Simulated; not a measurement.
# MgSi (P4/mmm): further runs, part 2 of 2

The steps go on from the part before.

## (10) Phonons, PBE

Contents of input.yaml:

```yaml
crystal:
  lattice:
    - [2.908394, 0.0, 0.0]
    - [0.0, 2.908394, 0.0]
    - [0.0, 0.0, 4.103427]
  atoms:
    - { symbol: Si, position: [0.5, 0.5, 0.5] }
    - { symbol: Mg, position: [0.0, 0.0, 0.0] }
hamiltonian:
  xc: pbe
  pseudopotentials: { kind: paw }
kpoints:
  mp_grid: { grid: [8, 8, 6] }
scf:
  occupations: { method: fermi_dirac, width: 0.05 }
phonons:
  method: dfpt
  qmesh: [2, 2, 2]
  temperatures: { t_max: 1000, t_step: 100 }
  qpath:
    path:
      - [[0.0, 0.0, 0.0], [0.0, 0.5, 0.0], [0.5, 0.5, 0.0], [0.0, 0.0, 0.0], [0.0, 0.0, 0.5], [0.0, 0.5, 0.5], [0.5, 0.5, 0.5], [0.0, 0.0, 0.5]]
      - [[0.0, 0.5, 0.0], [0.0, 0.5, 0.5]]
      - [[0.5, 0.5, 0.0], [0.5, 0.5, 0.5]]
    npoints: 8
```

Potentials or basis: built-in PAW.

The run is started by

```
$ dft run input.yaml --threads 2 --pin off --max-ram 5632MiB --backend cpu --events-out ev --progress --plain --runs-dir out
```

What it wrote:

```text
Warning: RAYON_NUM_THREADS=2 ignored (pool sized by the plan → 2); use --threads N
Engine: dft, aarch64-unknown-linux-gnu
Pseudopotentials: kind: paw
Pseudopotential: Si, paw, valence charge 4, recommended cutoff 420 eV (normal), Si.paw
Pseudopotential: Mg, paw, valence charge 10, recommended cutoff 420 eV (normal), Mg.paw
Functional definition: PBE
  parameter kappa = 0.804
  parameter beta = 0.06672455060314922
  exchange = pbe_x(kappa = kappa, mu = beta*pi^2/3)
  correlation = pbe_c(beta = beta)
Crystal: 2 atoms, lattice volume = 34.710 Å³
Basis set: ecut = 420 eV, 673 PW (Γ), exchange–correlation on 40×40×60 points (8 copies of the dense FFT grid, shifted against one another)
Bands: 11, of which v1, the nominal top of the filled ones, is band 7 counted from 1 (6 counted from 0)
Symmetry: 16 space group operations
k-points: 60 of 384
Non-local potential: Si, projectors of the file, l = 0: 2, l = 1: 2, l = 2: 2
Non-local potential: Mg, projectors of the file, l = 0: 3, l = 1: 2, l = 2: 1
PAW form: soft (Blöchl's): semilocal exchange-correlation on the pseudo side does not see the compensation charge
PAW one-centre angular grid: Si, 110 points (default); XC on 64 Gauss nodes
PAW one-centre angular grid: Mg, 110 points (default); XC on 64 Gauss nodes
Initial density: superposition of atomic densities (neutral atoms: chi_scale 0, normalization atom), corrected by the library's trained network
Initial wavefunctions: pseudopotential atomic-orbital guess
Functional: x = pbe(κ = 0.804, μ = 0.2195149727645171), c = pbe(β = 0.06672455060314922)
SCF iter   1: F=—  HF=-2559.441018 eV  |F-HF|=—  |Δ(HF+E_count)|=         —  Δρ=3.62e-3  dr2=4.07e-3  ethr=1.77e-3  ⟨swp⟩=5.1  Hψ=4143  notcnv=0
preconditioner: auto → none  [metal: Δε(μ)=0.059 eV  Ē_g=9.015 eV  σ=0.050 eV  W_gap=0.28  n_scr=6 (ndim 8)  ℏωp=15.4 eV  f_vac=0.000  D(μ)=0.40/eV (n_scr^D=0)  sad-step TF]
SCF iter   2: F=—  HF=-2559.440472 eV  |F-HF|=—  |Δ(HF+E_count)|=   5.46e-4  Δρ=2.34e-3  dr2=1.74e-3  ethr=2.91e-5  ⟨swp⟩=1.5  Hψ=1193  notcnv=0
SCF iter   3: F=—  HF=-2559.440228 eV  |F-HF|=—  |Δ(HF+E_count)|=   2.44e-4  Δρ=6.70e-4  dr2=1.39e-4  ethr=1.24e-5  ⟨swp⟩=2.2  Hψ=819  notcnv=0
SCF iter   4: F=—  HF=-2559.440150 eV  |F-HF|=—  |Δ(HF+E_count)|=   7.77e-5  Δρ=2.12e-4  dr2=1.19e-5  ethr=9.95e-7  ⟨swp⟩=2.4  Hψ=1071  notcnv=0
SCF iter   5: F=—  HF=-2559.440143 eV  |F-HF|=—  |Δ(HF+E_count)|=   6.95e-6  Δρ=2.74e-5  dr2=3.76e-7  ethr=8.51e-8  ⟨swp⟩=2.2  Hψ=1050  notcnv=0
SCF iter   6: F=—  HF=-2559.440144 eV  |F-HF|=—  |Δ(HF+E_count)|=   1.26e-6  Δρ=2.04e-5  dr2=1.60e-7  ethr=2.69e-9  ⟨swp⟩=2.0  Hψ=1028  notcnv=0
SCF iter   7: F=—  HF=-2559.440144 eV  |F-HF|=—  |Δ(HF+E_count)|=   7.55e-8  Δρ=6.54e-6  dr2=1.29e-8  ethr=1.14e-9  ⟨swp⟩=2.6  Hψ=1008  notcnv=0
SCF iter   8: F=—  HF=-2559.440144 eV  |F-HF|=—  |Δ(HF+E_count)|=   7.79e-9  Δρ=1.07e-6  dr2=3.05e-10  ethr=9.21e-11  ⟨swp⟩=2.0  Hψ=1048  notcnv=0
SCF iter   9: F=-2559.440144 eV  HF=-2559.440144 eV  |F-HF|=2.27e-12  |Δ(HF+E_count)|=  1.62e-10  Δρ=9.29e-8  dr2=1.68e-12  ethr=1.00e-12  ⟨swp⟩=4.4  Hψ=3114  notcnv=0
SCF 1 converged in 9 iterations: F = -2559.440144 eV  dr2 = 1.68e-12
Initial density: read from a saved state, or passed on in memory by an earlier SCF of this step, an earlier step, the calling program or the single point that the run made first
iter 1 solved again at ethr=2.36e-7 eV; its pass at ethr=3.10e-3 eV (dr2=3.31e-5 eV) is discarded
SCF iter   1: F=—  HF=-2559.440142 eV  |F-HF|=—  |Δ(HF+E_count)|=         —  Δρ=4.90e-7  dr2=1.74e-10  ethr=2.36e-7  ⟨swp⟩=2.9  Hψ=5801  notcnv=0
eigensolver tolerance schedule: the retry pair's looser diagonalisation over-reported the residual by 190403.70 of it (diagonalisation noise at an unbounded share of the residual, at the tolerance the schedule requests for it); recorded, not acted on — ethr = c·dr2/N_el stays at c = 1.0e-1
preconditioner: auto → none  [metal: Δε(μ)=0.068 eV  Ē_g=9.015 eV  σ=0.050 eV  W_gap=0.31  n_scr=6 (ndim 8)  ℏωp=15.4 eV  f_vac=0.000  D(μ)=0.40/eV (n_scr^D=0)]
SCF iter   2: F=—  HF=-2559.440144 eV  |F-HF|=—  |Δ(HF+E_count)|=   1.80e-6  Δρ=4.78e-7  dr2=2.10e-10  ethr=1.24e-12  ⟨swp⟩=3.1  Hψ=1450  notcnv=0
SCF iter   3: F=—  HF=-2559.440144 eV  |F-HF|=—  |Δ(HF+E_count)|=  5.87e-11  Δρ=2.50e-7  dr2=5.08e-11  ethr=1.24e-12  ⟨swp⟩=1.4  Hψ=704  notcnv=0
SCF iter   4: F=—  HF=-2559.440144 eV  |F-HF|=—  |Δ(HF+E_count)|=  1.36e-11  Δρ=1.28e-7  dr2=1.23e-11  ethr=1.00e-12  ⟨swp⟩=1.0  Hψ=660  notcnv=0
SCF iter   5: F=-2559.440144 eV  HF=-2559.440144 eV  |F-HF|=2.73e-12  |Δ(HF+E_count)|=  2.73e-12  Δρ=7.73e-8  dr2=4.41e-12  ethr=1.00e-12  ⟨swp⟩=2.0  Hψ=1028  notcnv=0
SCF 2 converged in 5 iterations: F = -2559.440144 eV  dr2 = 4.41e-12
phonons: the bands overlap, so this run is a metal and interpolates without the dipole-dipole term. If the crystal is really an insulator or semiconductor, its LO-TO splitting is missing
NSCF: frozen V_eff on 60 k-points
NSCF: frozen V_eff on 100 k-points
DFPT response loops at q = (0, 0, 0) (fractional): preconditioner auto → Kerker (q_TF=auto, 2.345 Å⁻¹) (partly filled bands, converged f_vac=0.000); β = 1.00, the filter's whole step (`scf.mixing.beta` (0.50) is not read by the response loops under this deck's `scf.mixing.preconditioner`; to damp them name `kerker` or `kerker_dos`, under which they read `scf.mixing.beta`, and type it under 1.00, their step now; both keys bind the ground state too); Broyden in place of MSR1
NSCF: frozen V_eff on 200 k-points
DFPT response loops at q = (0, 0, -0.5) (fractional): mixed as the last ones told, above
NSCF: frozen V_eff on 200 k-points
DFPT response loops at q = (0, -0.5, 0) (fractional): mixed as the last ones told, above
NSCF: frozen V_eff on 200 k-points
DFPT response loops at q = (0, -0.5, -0.5) (fractional): mixed as the last ones told, above
NSCF: frozen V_eff on 200 k-points
DFPT response loops at q = (-0.5, -0.5, 0) (fractional): mixed as the last ones told, above
NSCF: frozen V_eff on 200 k-points
DFPT response loops at q = (-0.5, -0.5, -0.5) (fractional): mixed as the last ones told, above
SCF converged after 9 iterations
Free energy (F): -2559.440144 eV
Harris-Foulkes:  -2559.440144 eV  (|F-HF|=2.27e-12)
Internal energy: -2559.436595 eV  (E = F + TS)
E sigma→0 (E₀):  -2559.438370 eV
Entropy (-TS):   -0.003549 eV (-1.775 meV/atom)
Fermi energy:    8.305534 eV
--- Per-component energies (eV) ---
  E_band       = -320.614691
  E_kinetic    = 115.335310
  E_local      = -1654.212840  (includes V_loc(G=0)·N_el)
  E_nonlocal   = 121.038641
  E_hartree    = 605.774100
  E_xc         = -84.425045
  E_vxc        = -84.478775  (∫ρ·V_xc dr)
  E_paw        = -804.577915  (= ΣΔE_a)
  E_vpaw       = -29.845252  (= ΣTr[D̂ρ^β])
  E_aug_tail   = -0.000002  (compensation charges beyond the density's cutoff)
  E_ewald      = -858.368845
  E_smearing   = -0.003549  (= −TS)
  E_closure    = 0.000000  (closes the sum)
  Σ components = -2559.440144   (vs F -2559.440144, Δ=0.00e0)
--- Band table (eV; the first three rows and the last of 60) ---
  k-point 0: bands = ["-67.8474", "-34.5880", "-34.5880", "-34.5851", "-2.8646", "5.5464", "7.3893", "12.7513", "12.7513", "13.8132", "16.7290"]
  k-point 1: bands = ["-67.8474", "-34.5880", "-34.5880", "-34.5853", "-2.6749", "3.8491", "9.5532", "12.8565", "12.8565", "14.0297", "16.9148"]
  k-point 2: bands = ["-67.8474", "-34.5879", "-34.5879", "-34.5858", "-2.1859", "2.0514", "12.8083", "13.0989", "13.0989", "14.6318", "17.3769"]
  k-point 59: bands = ["-67.8402", "-34.6297", "-34.6297", "-34.5763", "4.9881", "6.0967", "6.0967", "7.7292", "9.5760", "9.5760", "9.7448"]
--- Phonons (Γ-DFPT): 4 representative perturbations + reference (Σ response iterations 11) ---
  ASR residual: 1.150e-4 → 0.000e0 eV/Å²; symmetrization residual: 1.844e-6 eV/Å²
  ASR residual per site (eV/Å²): 4.34e-5 1.15e-4
  Γ frequencies (cm⁻¹): 0.00 0.00 0.00 188.85 188.85 269.21
--- Phonons (arbitrary-q DFPT): 6 irreducible q on the 2×2×2 mesh ---
  q = [0.0000, 0.0000, 0.0000] (star 1, of the zone-centre solve; hermiticity 1.06e-6, symmetrization 9.51e-13): -0.00 0.00 0.00 188.85 188.85 269.21
  q = [0.0000, 0.0000, -0.5000] (star 1, 4 solved perturbations in 320 linear systems a pass and spin channel, the states on 100 of 384 k-point pairs; hermiticity 1.55e-14, symmetrization 4.05e-13): 91.88 91.88 131.06 131.06 229.86 280.27
  q = [0.0000, -0.5000, 0.0000] (star 2, 6 solved perturbations on 100 of 384 k-point pairs; hermiticity 3.13e-9, symmetrization 1.56e-9): 99.77 114.39 168.44 183.12 212.62 319.41
  q = [0.0000, -0.5000, -0.5000] (star 2, 6 solved perturbations on 100 of 384 k-point pairs; hermiticity 1.12e-6, symmetrization 1.48e-14): -100.37 104.89 135.12 221.58 245.26 330.55
  q = [-0.5000, -0.5000, 0.0000] (star 1, 4 solved perturbations in 320 linear systems a pass and spin channel, the states on 100 of 384 k-point pairs; hermiticity 6.26e-7, symmetrization 1.23e-11): 38.76 38.76 166.80 214.43 311.56 311.56
  q = [-0.5000, -0.5000, -0.5000] (star 1, 4 solved perturbations in 320 linear systems a pass and spin channel, the states on 100 of 384 k-point pairs; hermiticity 1.49e-10, symmetrization 7.70e-11): -48.74 -48.74 170.65 264.31 300.35 300.35
  sum rule: each row above includes the acoustic sum rule's correction from the zone centre's row sums; it moved no ω² by more than (1.13 cm⁻¹)²
  mesh force constants: q→R imaginary residual 1.88e-17; ASR residual 1.150e-4 → 0.000e0 eV/Å²; symmetrization residual 2.220e-15 eV/Å²
  interpolated dispersion: 75 rows × 6 modes
  density of states and harmonic sums: on the 22×22×16 q-mesh, interpolated from the force constants of a 2×2×2 supercell (no non-analytic term)
  largest difference from the sums on the solved wave vectors: F 9.22e-2 eV, S 1.34e-4 and C_V 4.23e-5 eV/K
  zero-point energy: 0.064388 eV/cell   skipped modes (ω ≤ 0): 278, of them read as no rigid motion or as one in doubt: 275 (3.843e-1 modes/cell left out, lowest -100.37 cm⁻¹)   left out of the sums: 6.41e-2 of the cell's modes: C_V's classical limit lies that fraction below 3 k_B per atom; for a crystal, a wire or a layer, F and S can be off by more, and a phonons.interpolated_qmesh denser along its periods is the remedy for the sampling
```

Run time: 31 s. Hardware: 2 threads of Arm Neoverse V2, shared host; peak memory 0.42 GiB.

What came out:

```
Free energy              : -2559.4401 eV
Band gap on the k mesh   : none (metal or under the smearing width)
Highest phonon frequency : 331 cm⁻¹
Most unstable mode       : 100i cm⁻¹
```

Levels at points of the mesh, in eV from the Fermi level:
| k point | band 4 | band 5 | band 6 | band 7 | band 8 | band 9 | band 10 | band 11 |
| --- | --- | --- | --- | --- | --- | --- | --- | --- |
| (0.00, 0.00, 0.00) | -42.89 | -11.17 | -2.76 | -0.92 | 4.45 | 4.45 | 5.51 | 8.42 |
| (0.00, 0.00, -0.50) | -42.89 | -10.14 | -7.06 | 4.94 | 4.94 | 6.86 | 7.65 | 8.52 |
| (0.00, -0.50, 0.00) | -42.89 | -7.82 | -5.78 | -0.06 | 2.57 | 2.97 | 4.17 | 6.63 |
| (0.00, -0.50, -0.50) | -42.89 | -6.94 | -4.79 | -3.74 | -1.51 | 7.21 | 9.91 | 10.47 |
| (-0.50, -0.50, 0.00) | -42.88 | -4.32 | -2.98 | -2.98 | 0.51 | 2.79 | 5.62 | 5.62 |
| (-0.50, -0.50, -0.50) | -42.88 | -3.32 | -2.21 | -2.21 | -0.58 | 1.27 | 1.27 | 1.44 |

Phonon frequencies in cm⁻¹ (negative: imaginary):
```
                 q point               frequencies
   (0.000, 0.000, 0.000)         0 0 0 189 189 269
  (0.000, 0.000, -0.500)     92 92 131 131 230 280
  (0.000, -0.500, 0.000)   100 114 168 183 213 319
 (0.000, -0.500, -0.500)  -100 105 135 222 245 331
 (-0.500, -0.500, 0.000)     39 39 167 214 312 312
(-0.500, -0.500, -0.500)   -49 -49 171 264 300 300
```

Caveat: some modes are imaginary; the q mesh is small, so phonon branches between its points and thermal values are rough.
